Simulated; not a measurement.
## Molecular dynamics of Cs4PbBr6

Input file:

```yaml
crystal:
  lattice:
    - [6.93365, 4.003145, 5.831067]
    - [-6.93365, 4.003145, 5.831067]
    - [0.0, -8.006289, 5.831067]
  atoms:
    - { symbol: Cs, position: [0.64137151, 0.85979085, 0.23975062] }
    - { symbol: Cs, position: [0.2541995, 0.63920058, 0.86924588] }
    - { symbol: Cs, position: [0.85856051, 0.256336, 0.64319285] }
    - { symbol: Cs, position: [0.36234207, 0.13533686, 0.75720565] }
    - { symbol: Cs, position: [0.74216935, 0.35649751, 0.12936531] }
    - { symbol: Cs, position: [0.14375883, 0.75363385, 0.349672] }
    - { symbol: Cs, position: [0.23740309, 0.24919987, 0.25841022] }
    - { symbol: Cs, position: [0.76801934, 0.75037617, 0.73916214] }
    - { symbol: Pb, position: [-0.0028314, 0.00034225, 6.241e-05] }
    - { symbol: Pb, position: [0.49684309, 0.50054244, 0.4984546] }
    - { symbol: Br, position: [0.05108847, 0.29731469, 0.95014213] }
    - { symbol: Br, position: [0.93707096, 0.06532259, 0.2934082] }
    - { symbol: Br, position: [0.28814186, 0.94750651, 0.07254327] }
    - { symbol: Br, position: [0.56989517, 0.20776922, 0.42211889] }
    - { symbol: Br, position: [0.20750092, 0.42661403, 0.57209271] }
    - { symbol: Br, position: [0.41464905, 0.55544871, 0.20414065] }
    - { symbol: Br, position: [0.93943806, 0.70104031, 0.05736637] }
    - { symbol: Br, position: [0.07035436, 0.94484286, 0.713794] }
    - { symbol: Br, position: [0.70533359, 0.05289715, 0.9309007] }
    - { symbol: Br, position: [0.43866123, 0.79401171, 0.58304522] }
    - { symbol: Br, position: [0.79510892, 0.570272, 0.43610365] }
    - { symbol: Br, position: [0.58527167, 0.43404786, 0.79146835] }
basis:
  ecutwfc: 420.0
kpoints:
  mp_grid: { grid: [1, 1, 1] }
hamiltonian:
  xc: pbe
scf:
  occupations: { method: fermi_dirac, width: 0.05 }
  lower_state_search: "off"
md:
  timestep: 4.5
  n_steps: 400
  ensemble: nve
  temperature: 800.0
  initial_velocities: maxwell_boltzmann
  seed: 486062
```

Command:

```bash
$ dft run input.yaml --threads 2 --pin off --max-ram 5120MiB --backend cpu --events-out ev --progress --plain --runs-dir out
```

It goes on from the last frame of an earlier run, with new velocities.

Output, in part (step lines):

```
md step     0: t =     0.00 fs  T =   800.0 K  F+E_penalty+E_count = -102612.38395383 eV  E_kin = 2.171568 eV  conserved = -102610.21238584 eV  (8 SCF iters)
md step     1: t =     4.50 fs  T =   798.2 K  F+E_penalty+E_count = -102612.37916627 eV  E_kin = 2.166801 eV  conserved = -102610.21236499 eV  (6 SCF iters)
md step     2: t =     9.00 fs  T =   792.9 K  F+E_penalty+E_count = -102612.36460881 eV  E_kin = 2.152272 eV  conserved = -102610.21233692 eV  (6 SCF iters)
md step     3: t =    13.50 fs  T =   784.1 K  F+E_penalty+E_count = -102612.34071538 eV  E_kin = 2.128413 eV  conserved = -102610.21230233 eV  (6 SCF iters)
md step     4: t =    18.00 fs  T =   772.1 K  F+E_penalty+E_count = -102612.30803715 eV  E_kin = 2.095775 eV  conserved = -102610.21226188 eV  (6 SCF iters)
md step     5: t =    22.50 fs  T =   757.1 K  F+E_penalty+E_count = -102612.26723053 eV  E_kin = 2.055014 eV  conserved = -102610.21221615 eV  (3 SCF iters)
md step     6: t =    27.00 fs  T =   739.3 K  F+E_penalty+E_count = -102612.21904225 eV  E_kin = 2.006876 eV  conserved = -102610.21216674 eV  (3 SCF iters)
md step     7: t =    31.50 fs  T =   719.2 K  F+E_penalty+E_count = -102612.16429218 eV  E_kin = 1.952177 eV  conserved = -102610.21211514 eV  (2 SCF iters)
[... lines left out ...]
md step   399: t =  1795.50 fs  T =   461.9 K  F+E_penalty+E_count = -102611.46563160 eV  E_kin = 1.253778 eV  conserved = -102610.21185403 eV  (3 SCF iters)
md step   400: t =  1800.00 fs  T =   458.0 K  F+E_penalty+E_count = -102611.45504699 eV  E_kin = 1.243240 eV  conserved = -102610.21180676 eV  (6 SCF iters)
```

The steps, from the saved trajectory:

| time (fs) | T (K) | potential energy less start (eV) | conserved less start (meV/atom) |
| --- | --- | --- | --- |
| 0.0 | 800 | 0.000 | 0.00 |
| 58.5 | 566 | 0.636 | 0.03 |
| 117.0 | 285 | 1.399 | 0.05 |
| 175.5 | 329 | 1.278 | 0.02 |
| 234.0 | 398 | 1.092 | 0.03 |
| 292.5 | 444 | 0.968 | 0.02 |
| 351.0 | 475 | 0.882 | 0.03 |
| 409.5 | 527 | 0.743 | 0.03 |
| 468.0 | 565 | 0.638 | 0.01 |
| 526.5 | 421 | 1.028 | 0.03 |
| 585.0 | 393 | 1.107 | 0.04 |
| 643.5 | 544 | 0.695 | 0.00 |
| 702.0 | 332 | 1.272 | 0.05 |
| 760.5 | 404 | 1.075 | 0.02 |
| 819.0 | 524 | 0.749 | 0.01 |
| 877.5 | 455 | 0.937 | 0.03 |
| 936.0 | 436 | 0.989 | 0.02 |
| 994.5 | 437 | 0.986 | 0.03 |
| 1053.0 | 502 | 0.810 | 0.02 |
| 1111.5 | 476 | 0.881 | 0.02 |
| 1170.0 | 384 | 1.130 | 0.03 |
| 1228.5 | 450 | 0.951 | 0.02 |
| 1287.0 | 501 | 0.811 | 0.02 |
| 1345.5 | 495 | 0.829 | 0.02 |
| 1404.0 | 400 | 1.086 | 0.03 |
| 1462.5 | 442 | 0.973 | 0.03 |
| 1521.0 | 517 | 0.768 | 0.02 |
| 1579.5 | 406 | 1.071 | 0.03 |
| 1638.0 | 443 | 0.969 | 0.02 |
| 1696.5 | 537 | 0.714 | 0.02 |
| 1755.0 | 483 | 0.860 | 0.03 |

The run went to its last step. The conserved energy stayed within 0.055 meV per atom of its start (net change 0.026 meV per atom), so the integration is sound. Over the second half the temperature averaged 0.58 of the 800 K drawn at the start: a run that starts near a minimum puts about half its kinetic energy into the potential. A run of 1.8 ps of so small a system gives no equilibrium averages. Limits of this set-up: coarse k mesh.

Mean squared displacements from the first frame to the last, about the centre of mass: Cs 0.16 Å², Pb 0.04 Å², Br 0.09 Å².

Last frame:

```xyz
22
Lattice="6.9337 4.0031 5.8311 -6.9337 4.0031 5.8311 0.0000 -8.0063 5.8311" Properties=species:S:1:pos:R:3
Cs -1.316 3.894 9.899
Cs -2.665 -3.560 10.116
Cs 4.474 -0.876 10.129
Cs 1.664 -3.781 7.051
Cs 2.543 3.948 7.008
Cs -4.286 0.582 7.633
Cs -0.340 -0.142 4.442
Cs 0.234 -0.118 13.047
Pb -0.145 -0.083 0.161
Pb -0.032 0.184 8.718
Br -1.865 -5.884 7.570
Br 6.286 1.606 7.955
Br -4.543 4.217 7.694
Br 2.530 -0.408 7.050
Br -1.671 -1.828 7.144
Br -0.822 2.543 7.005
Br 1.809 5.983 9.565
Br -6.198 -2.011 10.094
Br 4.522 -4.442 9.895
Br -2.406 0.434 10.586
Br 1.631 1.887 10.633
Br 0.674 -2.273 10.502
```

Run time: 8.6 min on 2 threads of Intel(R) Xeon(R) 6975P-C (Granite Rapids), with other jobs on the host, peak memory 0.98 GiB.
